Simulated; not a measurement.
# Zn6C: a trial structure relaxed, part 2 of 3

Aim: relax a trial structure of Zn6C and see where it ends.

DFT PBE, scalar-relativistic, plane waves, PAW.

### Step 3. A loose first relaxation

Contents of input.yaml:

```yaml
crystal:
  lattice:
    - [-3.22648809, 3.22648809, 3.22648809]
    - [3.22648809, -3.22648809, 3.22648809]
    - [3.22648809, 3.22648809, -3.22648809]
  atoms:
    - { symbol: Zn, position: [0.0, 0.29139286, 0.29139286] }
    - { symbol: Zn, position: [0.0, 0.70860714, 0.70860714] }
    - { symbol: Zn, position: [0.29139286, 0.0, 0.29139286] }
    - { symbol: Zn, position: [0.70860714, 0.0, 0.70860714] }
    - { symbol: Zn, position: [0.29139286, 0.29139286, 0.0] }
    - { symbol: Zn, position: [0.70860714, 0.70860714, 0.0] }
    - { symbol: C, position: [0.0, 0.0, 0.0] }
basis:
  ecutwfc: 420
kpoints:
  mp_grid: { grid: [4, 4, 4] }
hamiltonian:
  xc: pbe
scf:
  occupations: { method: gaussian, width: 0.1 }
  lower_state_search: "off"
output:
  forces: true
  stress: true
  eigenvalues: true
relax:
  adjacent_minimum: "off"
  f_tol: 0.04
  max_steps: 70
  cell: { stress_tol: 0.4 }
```

On the command line:

```console
dft run input.yaml --threads 1 --pin off --max-ram 2048MiB --backend cpu --events-out ev --progress --plain --runs-dir out
```

Output:

```text
Warning: RAYON_NUM_THREADS=1 ignored (pool sized by the plan → 1); use --threads N
Engine: dft, aarch64-unknown-linux-gnu
Pseudopotentials: kind: paw
Pseudopotential: Zn, paw, valence charge 12, recommended cutoff 420 eV (normal), Zn.paw
Pseudopotential: C, paw, valence charge 4, recommended cutoff 420 eV (normal), C.paw
Functional definition: PBE
  parameter kappa = 0.804
  parameter beta = 0.06672455060314922
  exchange = pbe_x(kappa = kappa, mu = beta*pi^2/3)
  correlation = pbe_c(beta = beta)
Crystal: 7 atoms, lattice volume = 134.354 Å³
Basis set: ecut = 420 eV, 2659 PW (Γ), exchange–correlation on 80×80×80 points (8 copies of the dense FFT grid, shifted against one another)
Bands: 46, of which v1, the nominal top of the filled ones, is band 38 counted from 1 (37 counted from 0)
Symmetry: 48 space group operations
Space group: Im-3m (ITA 229), of the structure as read, at distance tolerance 5.1e-5 Å
k-points: 8 of 64
Non-local potential: Zn, projectors of the file, l = 0: 2, l = 1: 2, l = 2: 3, l = 3: 1
Non-local potential: C, projectors of the file, l = 0: 2, l = 1: 2, l = 2: 1
PAW form: soft (Blöchl's): semilocal exchange-correlation on the pseudo side does not see the compensation charge
PAW one-centre angular grid: Zn, 590 points (default); XC on 64 Gauss nodes
PAW one-centre angular grid: C, 110 points (default); XC on 64 Gauss nodes
Initial density: superposition of atomic densities (neutral atoms: chi_scale 0, normalization atom), corrected by the library's trained network
Initial wavefunctions: pseudopotential atomic-orbital guess
Functional: x = pbe(κ = 0.804, μ = 0.2195149727645171), c = pbe(β = 0.06672455060314922)
SCF iter   1: F=—  HF=-20159.017663 eV  |F-HF|=—  |Δ(HF+E_count)|=         —  Δρ=4.17e-3  dr2=2.07e-2  ethr=1.77e-3  ⟨swp⟩=8.0  Hψ=1697  notcnv=0  defer=1
preconditioner: auto → Kerker (q_TF=auto, 2.481 Å⁻¹)  [metal: Δε(μ)=0.032 eV  Ē_g=10.000 eV  σ=0.100 eV  W_gap=0.18  n_scr=42 (ndim 8)  ℏωp=27.9 eV  f_vac=0.000  D(μ)=8.47/eV (n_scr^D=86)]
SCF iter   2: F=—  HF=-20159.017715 eV  |F-HF|=—  |Δ(HF+E_count)|=   5.21e-5  Δρ=2.35e-3  dr2=1.06e-2  ethr=2.72e-5  ⟨swp⟩=1.1  Hψ=436  notcnv=0  defer=1
SCF iter   3: F=—  HF=-20159.018469 eV  |F-HF|=—  |Δ(HF+E_count)|=   7.53e-4  Δρ=1.55e-3  dr2=2.75e-3  ethr=1.40e-5  ⟨swp⟩=2.0  Hψ=610  notcnv=0  defer=3
SCF iter   4: F=—  HF=-20159.017562 eV  |F-HF|=—  |Δ(HF+E_count)|=   9.07e-4  Δρ=6.86e-4  dr2=8.90e-4  ethr=3.62e-6  ⟨swp⟩=2.0  Hψ=621  notcnv=0  defer=1
SCF iter   5: F=—  HF=-20159.017433 eV  |F-HF|=—  |Δ(HF+E_count)|=   1.29e-4  Δρ=1.72e-4  dr2=6.19e-5  ethr=1.17e-6  ⟨swp⟩=3.0  Hψ=671  notcnv=0  defer=2
SCF iter   6: F=—  HF=-20159.017435 eV  |F-HF|=—  |Δ(HF+E_count)|=   2.07e-6  Δρ=5.81e-5  dr2=2.78e-6  ethr=8.14e-8  ⟨swp⟩=2.0  Hψ=624  notcnv=0  defer=3
SCF iter   7: F=—  HF=-20159.017437 eV  |F-HF|=—  |Δ(HF+E_count)|=   1.73e-6  Δρ=1.40e-5  dr2=2.90e-7  ethr=3.66e-9  ⟨swp⟩=2.8  Hψ=663  notcnv=0  defer=3
SCF iter   8: F=-20159.017437 eV  HF=-20159.017437 eV  |F-HF|=1.51e-8  |Δ(HF+E_count)|=   3.08e-8  Δρ=5.50e-6  dr2=2.56e-8  ethr=1.32e-10  ⟨swp⟩=8.6  Hψ=1701  notcnv=0
SCF 1 converged in 8 iterations: F = -20159.017437 eV  dr2 = 2.56e-8
relax step   1: F+E_penalty+E_count = -20159.01743667 eV  Δ(F+E_penalty+E_count) = +0.000e0 eV  max|allowed force component| = 4.262e0 eV/Å  Δτ_max = 0.0000 Å  P = +4.942 GPa  Ω = 134.354 Å³  (8 SCF iters, dr2 threshold 1.00e-7 eV, accepted)
Crystal: 7 atoms, lattice volume = 115.953 Å³
Basis set: ecut = 420 eV, 2243 PW (Γ), exchange–correlation on 80×80×80 points (8 copies of the dense FFT grid, shifted against one another)
Initial density: handed on by an earlier stage of this run
Initial wavefunctions: those handed on with the density
iter 1 solved again at ethr=1.03e-4 eV; its pass at ethr=3.10e-3 eV (dr2=7.81e-2 eV) is discarded
SCF iter   1: F=—  HF=-20161.128045 eV  |F-HF|=—  |Δ(HF+E_count)|=         —  Δρ=9.97e-3  dr2=7.85e-2  ethr=1.03e-4  ⟨swp⟩=1.5  Hψ=2081  notcnv=0
preconditioner: auto → Resta (q_TF=auto, 2.543 Å⁻¹)  ε∞=9.5  [insulator: Δε(μ)=0.816 eV  Ē_g=10.309 eV  σ=0.100 eV  W_gap=0.56  n_scr=42 (ndim 8)  ℏωp=30.1 eV  f_vac=0.000  D(μ)=9.27/eV (n_scr^D=86)  ε∞_Penn≈9.5]
SCF iter   2: F=—  HF=-20161.118183 eV  |F-HF|=—  |Δ(HF+E_count)|=   9.86e-3  Δρ=5.38e-3  dr2=2.31e-2  ethr=1.03e-4  ⟨swp⟩=2.1  Hψ=674  notcnv=0
SCF iter   3: F=—  HF=-20161.117583 eV  |F-HF|=—  |Δ(HF+E_count)|=   6.00e-4  Δρ=3.46e-3  dr2=8.96e-3  ethr=3.03e-5  ⟨swp⟩=2.0  Hψ=659  notcnv=0
SCF iter   4: F=—  HF=-20161.114252 eV  |F-HF|=—  |Δ(HF+E_count)|=   3.33e-3  Δρ=7.01e-4  dr2=6.07e-4  ethr=1.18e-5  ⟨swp⟩=2.0  Hψ=644  notcnv=0
SCF iter   5: F=—  HF=-20161.114225 eV  |F-HF|=—  |Δ(HF+E_count)|=   2.71e-5  Δρ=3.01e-4  dr2=1.12e-4  ethr=7.99e-7  ⟨swp⟩=2.8  Hψ=734  notcnv=0
SCF iter   6: F=—  HF=-20161.114235 eV  |F-HF|=—  |Δ(HF+E_count)|=   9.97e-6  Δρ=6.68e-5  dr2=4.94e-6  ethr=1.47e-7  ⟨swp⟩=2.9  Hψ=645  notcnv=0
SCF iter   7: F=—  HF=-20161.114238 eV  |F-HF|=—  |Δ(HF+E_count)|=   3.67e-6  Δρ=3.14e-5  dr2=7.67e-7  ethr=6.50e-9  ⟨swp⟩=2.0  Hψ=635  notcnv=0
SCF iter   8: F=-20161.114239 eV  HF=-20161.114239 eV  |F-HF|=1.75e-8  |Δ(HF+E_count)|=   1.51e-7  Δρ=5.48e-6  dr2=1.95e-8  ethr=9.21e-10  ⟨swp⟩=7.5  Hψ=1625  notcnv=0
SCF 2 converged in 8 iterations: F = -20161.114239 eV  dr2 = 1.95e-8
relax step   2: F+E_penalty+E_count = -20161.11423853 eV  Δ(F+E_penalty+E_count) = -2.097e0 eV  max|allowed force component| = 1.141e0 eV/Å  Δτ_max = 0.1569 Å  P = +7.427 GPa  Ω = 115.953 Å³  energy of the carried Pulay correction = +1.454e-2 eV  (8 SCF iters, dr2 threshold 7.00e-7 eV, accepted)
Crystal: 7 atoms, lattice volume = 122.777 Å³
Basis set: ecut = 420 eV, 2347 PW (Γ), exchange–correlation on 80×80×80 points (8 copies of the dense FFT grid, shifted against one another)
iter 1 solved again at ethr=1.43e-4 eV; its pass at ethr=3.10e-3 eV (dr2=1.09e-1 eV) is discarded
SCF iter   1: F=—  HF=-20161.411413 eV  |F-HF|=—  |Δ(HF+E_count)|=         —  Δρ=8.64e-3  dr2=1.11e-1  ethr=1.43e-4  ⟨swp⟩=1.0  Hψ=1723  notcnv=0
preconditioner: auto → Kerker (q_TF=auto, 2.519 Å⁻¹)  [metal: Δε(μ)=0.071 eV  Ē_g=10.152 eV  σ=0.100 eV  W_gap=0.34  n_scr=42 (ndim 8)  ℏωp=29.2 eV  f_vac=0.000  D(μ)=8.83/eV (n_scr^D=86)]
SCF iter   2: F=—  HF=-20161.386564 eV  |F-HF|=—  |Δ(HF+E_count)|=   2.48e-2  Δρ=1.82e-3  dr2=6.27e-3  ethr=1.43e-4  ⟨swp⟩=2.1  Hψ=727  notcnv=0
SCF iter   3: F=—  HF=-20161.383836 eV  |F-HF|=—  |Δ(HF+E_count)|=   2.73e-3  Δρ=1.60e-3  dr2=2.52e-3  ethr=8.25e-6  ⟨swp⟩=2.0  Hψ=690  notcnv=0
SCF iter   4: F=—  HF=-20161.383108 eV  |F-HF|=—  |Δ(HF+E_count)|=   7.28e-4  Δρ=5.60e-4  dr2=4.09e-4  ethr=3.32e-6  ⟨swp⟩=2.0  Hψ=584  notcnv=0
SCF iter   5: F=—  HF=-20161.383092 eV  |F-HF|=—  |Δ(HF+E_count)|=   1.61e-5  Δρ=2.31e-4  dr2=5.96e-5  ethr=5.39e-7  ⟨swp⟩=2.0  Hψ=601  notcnv=0
SCF iter   6: F=—  HF=-20161.383096 eV  |F-HF|=—  |Δ(HF+E_count)|=   3.82e-6  Δρ=5.26e-5  dr2=4.34e-6  ethr=7.85e-8  ⟨swp⟩=2.9  Hψ=689  notcnv=0
SCF iter   7: F=-20161.383097 eV  HF=-20161.383097 eV  |F-HF|=7.99e-8  |Δ(HF+E_count)|=   9.46e-7  Δρ=1.57e-5  dr2=3.53e-7  ethr=9.21e-10  ⟨swp⟩=7.2  Hψ=1724  notcnv=0
SCF 3 converged in 7 iterations: F = -20161.383097 eV  dr2 = 3.53e-7
relax step   3: F+E_penalty+E_count = -20161.38309671 eV  Δ(F+E_penalty+E_count) = -2.689e-1 eV  max|allowed force component| = 4.569e-1 eV/Å  Δτ_max = 0.0154 Å  P = +2.444 GPa  Ω = 122.777 Å³  energy of the carried Pulay correction = +8.903e-3 eV  (7 SCF iters, dr2 threshold 7.00e-7 eV, accepted)
Crystal: 7 atoms, lattice volume = 126.024 Å³
Basis set: ecut = 420 eV, 2491 PW (Γ), exchange–correlation on 80×80×80 points (8 copies of the dense FFT grid, shifted against one another)
iter 1 solved again at ethr=3.43e-5 eV; its pass at ethr=3.10e-3 eV (dr2=2.61e-2 eV) is discarded
SCF iter   1: F=—  HF=-20161.434119 eV  |F-HF|=—  |Δ(HF+E_count)|=         —  Δρ=4.11e-3  dr2=2.64e-2  ethr=3.43e-5  ⟨swp⟩=1.8  Hψ=1704  notcnv=0
preconditioner: auto → Kerker (q_TF=auto, 2.508 Å⁻¹)  [metal: Δε(μ)=0.044 eV  Ē_g=10.027 eV  σ=0.100 eV  W_gap=0.24  n_scr=42 (ndim 8)  ℏωp=28.8 eV  f_vac=0.000  D(μ)=8.31/eV (n_scr^D=86)]
SCF iter   2: F=—  HF=-20161.428277 eV  |F-HF|=—  |Δ(HF+E_count)|=   5.84e-3  Δρ=8.98e-4  dr2=1.40e-3  ethr=3.43e-5  ⟨swp⟩=2.0  Hψ=666  notcnv=0
SCF iter   3: F=—  HF=-20161.427743 eV  |F-HF|=—  |Δ(HF+E_count)|=   5.34e-4  Δρ=6.95e-4  dr2=4.78e-4  ethr=1.85e-6  ⟨swp⟩=2.0  Hψ=668  notcnv=0
SCF iter   4: F=—  HF=-20161.427612 eV  |F-HF|=—  |Δ(HF+E_count)|=   1.31e-4  Δρ=2.46e-4  dr2=9.21e-5  ethr=6.29e-7  ⟨swp⟩=2.0  Hψ=599  notcnv=0
SCF iter   5: F=—  HF=-20161.427605 eV  |F-HF|=—  |Δ(HF+E_count)|=   7.76e-6  Δρ=9.65e-5  dr2=1.30e-5  ethr=1.21e-7  ⟨swp⟩=2.1  Hψ=622  notcnv=0
SCF iter   6: F=—  HF=-20161.427605 eV  |F-HF|=—  |Δ(HF+E_count)|=   6.17e-8  Δρ=2.23e-5  dr2=7.88e-7  ethr=1.71e-8  ⟨swp⟩=2.8  Hψ=693  notcnv=0
SCF iter   7: F=-20161.427605 eV  HF=-20161.427605 eV  |F-HF|=1.01e-8  |Δ(HF+E_count)|=   1.81e-7  Δρ=6.85e-6  dr2=6.36e-8  ethr=9.21e-10  ⟨swp⟩=4.8  Hψ=1402  notcnv=0
SCF 4 converged in 7 iterations: F = -20161.427605 eV  dr2 = 6.36e-8
relax step   4: F+E_penalty+E_count = -20161.42760494 eV  Δ(F+E_penalty+E_count) = -4.451e-2 eV  max|allowed force component| = 8.052e-3 eV/Å  Δτ_max = 0.0136 Å  P = +0.468 GPa  Ω = 126.024 Å³  energy of the carried Pulay correction = +6.326e-3 eV  (7 SCF iters, dr2 threshold 7.00e-7 eV, accepted)
Crystal: 7 atoms, lattice volume = 127.152 Å³
iter 1 solved again at ethr=1.74e-6 eV; its pass at ethr=3.10e-3 eV (dr2=1.32e-3 eV) is discarded
SCF iter   1: F=—  HF=-20161.428212 eV  |F-HF|=—  |Δ(HF+E_count)|=         —  Δρ=9.63e-4  dr2=1.47e-3  ethr=1.74e-6  ⟨swp⟩=2.0  Hψ=1651  notcnv=0
preconditioner: auto → Kerker (q_TF=auto, 2.504 Å⁻¹)  [metal: Δε(μ)=0.049 eV  Ē_g=9.961 eV  σ=0.100 eV  W_gap=0.26  n_scr=42 (ndim 8)  ℏωp=28.7 eV  f_vac=0.000  D(μ)=8.20/eV (n_scr^D=78)]
SCF iter   2: F=—  HF=-20161.427892 eV  |F-HF|=—  |Δ(HF+E_count)|=   3.20e-4  Δρ=2.08e-4  dr2=9.38e-5  ethr=1.74e-6  ⟨swp⟩=2.0  Hψ=666  notcnv=0
SCF iter   3: F=—  HF=-20161.427852 eV  |F-HF|=—  |Δ(HF+E_count)|=   4.03e-5  Δρ=2.00e-4  dr2=4.22e-5  ethr=1.23e-7  ⟨swp⟩=2.0  Hψ=666  notcnv=0
SCF iter   4: F=—  HF=-20161.427841 eV  |F-HF|=—  |Δ(HF+E_count)|=   1.12e-5  Δρ=7.57e-5  dr2=7.39e-6  ethr=5.55e-8  ⟨swp⟩=2.0  Hψ=582  notcnv=0
SCF iter   5: F=—  HF=-20161.427841 eV  |F-HF|=—  |Δ(HF+E_count)|=   3.37e-7  Δρ=3.03e-5  dr2=1.12e-6  ethr=9.72e-9  ⟨swp⟩=2.5  Hψ=632  notcnv=0
SCF iter   6: F=-20161.427841 eV  HF=-20161.427841 eV  |F-HF|=2.02e-8  |Δ(HF+E_count)|=   2.11e-8  Δρ=7.37e-6  dr2=7.05e-8  ethr=7.21e-10  ⟨swp⟩=4.5  Hψ=1360  notcnv=0
SCF 5 converged in 6 iterations: F = -20161.427841 eV  dr2 = 7.05e-8
relax step   5: F+E_penalty+E_count = -20161.42784069 eV  Δ(F+E_penalty+E_count) = -2.357e-4 eV  max|allowed force component| = 3.605e-2 eV/Å  Δτ_max = 0.0013 Å  P = -0.099 GPa  Ω = 127.152 Å³  energy of the carried Pulay correction = +5.446e-3 eV  (6 SCF iters, dr2 threshold 5.48e-7 eV, accepted)
Initial wavefunctions: pseudopotential atomic-orbital guess (no wavefunctions were taken with the density)
iter 1 solved again at ethr=3.05e-8 eV; its pass at ethr=3.10e-3 eV (dr2=2.32e-5 eV) is discarded
SCF iter   1: F=—  HF=-20161.422463 eV  |F-HF|=—  |Δ(HF+E_count)|=         —  Δρ=1.30e-4  dr2=4.89e-6  ethr=3.05e-8  ⟨swp⟩=3.2  Hψ=2511  notcnv=0
preconditioner: auto → Kerker (q_TF=auto, 2.504 Å⁻¹)  [metal: Δε(μ)=0.049 eV  Ē_g=9.952 eV  σ=0.100 eV  W_gap=0.26  n_scr=42 (ndim 8)  ℏωp=28.7 eV  f_vac=0.000  D(μ)=8.20/eV (n_scr^D=78)]
SCF iter   2: F=—  HF=-20161.422467 eV  |F-HF|=—  |Δ(HF+E_count)|=   3.90e-6  Δρ=1.61e-4  dr2=1.54e-5  ethr=6.43e-9  ⟨swp⟩=2.0  Hψ=672  notcnv=0
SCF iter   3: F=—  HF=-20161.422467 eV  |F-HF|=—  |Δ(HF+E_count)|=   3.21e-7  Δρ=3.74e-5  dr2=6.47e-7  ethr=6.43e-9  ⟨swp⟩=2.0  Hψ=664  notcnv=0
SCF iter   4: F=—  HF=-20161.422466 eV  |F-HF|=—  |Δ(HF+E_count)|=   9.49e-7  Δρ=7.31e-6  dr2=4.68e-8  ethr=8.51e-10  ⟨swp⟩=2.1  Hψ=672  notcnv=0
SCF iter   5: F=—  HF=-20161.422466 eV  |F-HF|=—  |Δ(HF+E_count)|=   1.27e-7  Δρ=3.31e-6  dr2=9.65e-9  ethr=6.16e-11  ⟨swp⟩=2.0  Hψ=655  notcnv=0
SCF iter   6: F=-20161.422466 eV  HF=-20161.422466 eV  |F-HF|=6.18e-10  |Δ(HF+E_count)|=   4.74e-9  Δρ=9.42e-7  dr2=1.41e-9  ethr=5.89e-12  ⟨swp⟩=4.1  Hψ=1325  notcnv=0
SCF 6 converged in 6 iterations: F = -20161.422466 eV  dr2 = 1.41e-9
relax step   6: F+E_penalty+E_count = -20161.42246605 eV  Δ(F+E_penalty+E_count) = +5.375e-3 eV  max|allowed force component| = 3.635e-2 eV/Å  Δτ_max = 0.0000 Å  P = -0.117 GPa  Ω = 127.152 Å³  stress off target by 1.17e-1 GPa  SCF on the basis re-selected at this cell (its energy is not comparable with the rows above)  (6 SCF iters)
basis re-selected at this cell: Δ(F+E_penalty+E_count) = +5.375e-3 eV, ΔP = -0.018 GPa vs the last step (what re-selecting the basis moved, of the pressure what is left beyond the Pulay correction that the steps carried, after the strain that the cell walked since its last selection, with what the two solves' SCF thresholds leave and, on support functions, any second-order correction that the steps lacked; it is no measure of the basis error at this ecutwfc). This SCF's stress stands 1.17e-1 GPa from its target on what of the cell is left free (relax.cell.stress_tol is 4.00e-1 GPa) and its largest allowed force component is 3.63e-2 eV/Å (relax.f_tol is 4.00e-2 eV/Å): within both
SCF converged after 6 iterations
Free energy (F): -20161.422466 eV
Harris-Foulkes:  -20161.422466 eV  (|F-HF|=6.18e-10)
Internal energy: -20161.381482 eV  (E = F + TS)
E sigma→0 (E₀):  -20161.401974 eV
Entropy (-TS):   -0.040984 eV (-5.855 meV/atom)
Fermi energy:    8.062701 eV
--- Per-component energies (eV) ---
  E_band       = 59.386259
  E_kinetic    = 868.606210
  E_local      = -10942.176460  (includes V_loc(G=0)·N_el)
  E_nonlocal   = 3692.877316
  E_hartree    = 4583.566168
  E_xc         = -869.587478
  E_vxc        = -368.606178  (∫ρ·V_xc dr)
  E_paw        = -11048.775683  (= ΣΔE_a)
  E_vpaw       = -2358.446763  (= ΣTr[D̂ρ^β])
  E_aug_tail   = -0.002220  (compensation charges beyond the density's cutoff)
  E_ewald      = -6445.889335
  E_smearing   = -0.040984  (= −TS)
  E_closure    = -0.000000  (closes the sum)
  Σ components = -20161.422466   (vs F -20161.422466, Δ=0.00e0)
--- Forces (eV/Å), atoms counted from 1 ---
  atom   1  Zn     0.03634960    -0.00000000    -0.00000000
  atom   2  Zn    -0.03634960    -0.00000000    -0.00000000
  atom   3  Zn     0.00000000     0.03634960     0.00000000
  atom   4  Zn    -0.00000000    -0.03634960    -0.00000000
  atom   5  Zn     0.00000000    -0.00000000     0.03634960
  atom   6  Zn    -0.00000000     0.00000000    -0.03634960
  atom   7  C     -0.00000000     0.00000000     0.00000000
  max |Σ_I F_I| component: 2.78e-17 eV/Å
--- Stress (GPa, compression-positive) ---
       -0.116778       0.000000       0.000000
       -0.000000      -0.116778      -0.000000
       -0.000000      -0.000000      -0.116778
  P = ⅓ Tr σ = -0.1168 GPa (-1.168 kbar)
--- Band table (eV; the first three rows and the last of 8) ---
  k-point 0: bands = ["-5.5597", "-0.6419", "-0.6419", "-0.6419", "-0.2794", "-0.2794", "-0.1344", "-0.0034", "-0.0034", "-0.0034", "0.0946", "0.0946", "0.0946", "0.1276", "0.1276", "0.3203", "0.3484", "0.3484", "0.3484", "0.3709", "0.3709", "0.3709", "0.4163", "0.4163", "0.4163", "0.4261", "0.4261", "0.5368", "0.7997", "0.7997", "0.7997", "1.8542", "3.4392", "3.4392", "3.4392", "5.8360", "5.8360", "8.3950", "8.3950", "8.3950", "8.6250", "8.6250", "8.6250", "12.4228", "12.4228", "12.4228"]
  k-point 1: bands = ["-5.4676", "-0.9230", "-0.9014", "-0.5585", "-0.1987", "-0.1502", "-0.1096", "-0.1058", "-0.0263", "0.0228", "0.0349", "0.1219", "0.1769", "0.1770", "0.1827", "0.1892", "0.2572", "0.2952", "0.3502", "0.3502", "0.3847", "0.3947", "0.4320", "0.4776", "0.5206", "0.5247", "0.5381", "0.5493", "0.7169", "0.7333", "0.7715", "1.7154", "3.3321", "3.4686", "3.7674", "5.0741", "5.8762", "6.9165", "8.1887", "9.4499", "9.4501", "10.1071", "10.8317", "10.9758", "11.7451", "12.4927"]
  k-point 2: bands = ["-5.3685", "-1.1560", "-1.0947", "-0.4293", "-0.2650", "-0.1656", "-0.0924", "-0.0846", "-0.0791", "-0.0577", "0.0586", "0.0876", "0.1722", "0.1963", "0.2255", "0.2546", "0.2832", "0.3061", "0.3135", "0.3962", "0.4201", "0.4292", "0.4300", "0.5280", "0.5394", "0.5855", "0.6050", "0.6427", "0.7088", "0.7336", "0.7464", "1.4590", "3.2447", "3.3343", "3.4843", "5.5343", "6.0727", "6.3537", "8.3492", "9.6196", "10.0910", "10.6844", "10.7745", "11.3467", "12.0279", "13.0844"]
  k-point 7: bands = ["-5.4202", "-0.6737", "-0.6737", "-0.6737", "-0.2890", "-0.2890", "0.0482", "0.0482", "0.0482", "0.0485", "0.0485", "0.0890", "0.1724", "0.1724", "0.1724", "0.3674", "0.3674", "0.3674", "0.4001", "0.4357", "0.4357", "0.4357", "0.4418", "0.4663", "0.4663", "0.4663", "0.4955", "0.4955", "0.7991", "0.7991", "0.7991", "2.1896", "2.1896", "2.1896", "3.2604", "3.2604", "6.2288", "8.4891", "8.4891", "8.4891", "10.8959", "10.8959", "10.8959", "13.8698", "13.8698", "13.8698"]
--- Relaxed structure (5 steps of the walk, 5 accepted, 1 SCFs on fresh bases) ---
  F+E_penalty+E_count = -20161.42246605 eV   max|allowed force component| = 3.635e-2 eV/Å   (the final SCF, on the basis selected at the relaxed cell)
  cell:  # Å, volume = 127.1515 Å³
    - [-3.1677714723456663, 3.1677714723456663, 3.1677714723456663]
    - [3.1677714723456663, -3.1677714723456663, 3.1677714723456663]
    - [3.1677714723456663, 3.1677714723456663, -3.1677714723456663]
  atoms:
    - { symbol: Zn, position: [-1.4401357171052752e-20, 0.32001585587866926, 0.32001585587866926] }
    - { symbol: Zn, position: [-1.44013571710523e-20, 0.6799841441213307, 0.6799841441213307] }
    - { symbol: Zn, position: [0.32001585587866926, -1.8241719083332757e-19, 0.32001585587866926] }
    - { symbol: Zn, position: [0.6799841441213307, -1.824171908333268e-19, 0.6799841441213307] }
    - { symbol: Zn, position: [0.32001585587866926, 0.32001585587866926, -6.240588107455853e-20] }
    - { symbol: Zn, position: [0.6799841441213307, 0.6799841441213307, -6.240588107455902e-20] }
    - { symbol: C, position: [-1.4401357171052223e-20, -1.8241719083332908e-19, -6.240588107456093e-20] }
```

Run time: 22 s. Hardware: 1 thread of Arm Neoverse V2, shared host; peak memory 0.39 GiB.

Step by step:

```csv
step,E - E(step 1) (eV/cell),largest force component (eV/Å),pressure (GPa),volume (Å³)
1,0.0000,4.2619,4.94,134.35
2,-2.0968,1.1412,7.43,115.95
3,-2.3657,0.4569,2.44,122.78
4,-2.4102,0.0081,0.47,126.02
5,-2.4104,0.0360,-0.10,127.15
6,-2.4050,0.0364,-0.12,127.15
```

Step 1 is the start. Step 6 repeats the geometry before it on a plane-wave basis chosen anew for that cell, so its energy need not be comparable with the rows above.

Lengths and angles in the start's conventional setting:

|  | before | after | change |
| --- | --- | --- | --- |
| a (Å) | 6.453 | 6.336 | -1.8 % |
| b (Å) | 6.453 | 6.336 | -1.8 % |
| c (Å) | 6.453 | 6.336 | -1.8 % |
| volume (Å³/atom) | 19.19 | 18.16 | -5.4 % |
| shortest distance (Å) | 1.880 | 2.027 | +7.8 % |
| space group (0.01 Å) | Im-3m | Im-3m | same |

The run keeps the 48 symmetry operations of the start, so it could not have lowered the symmetry.

(Part 2 of 3 ends here.)
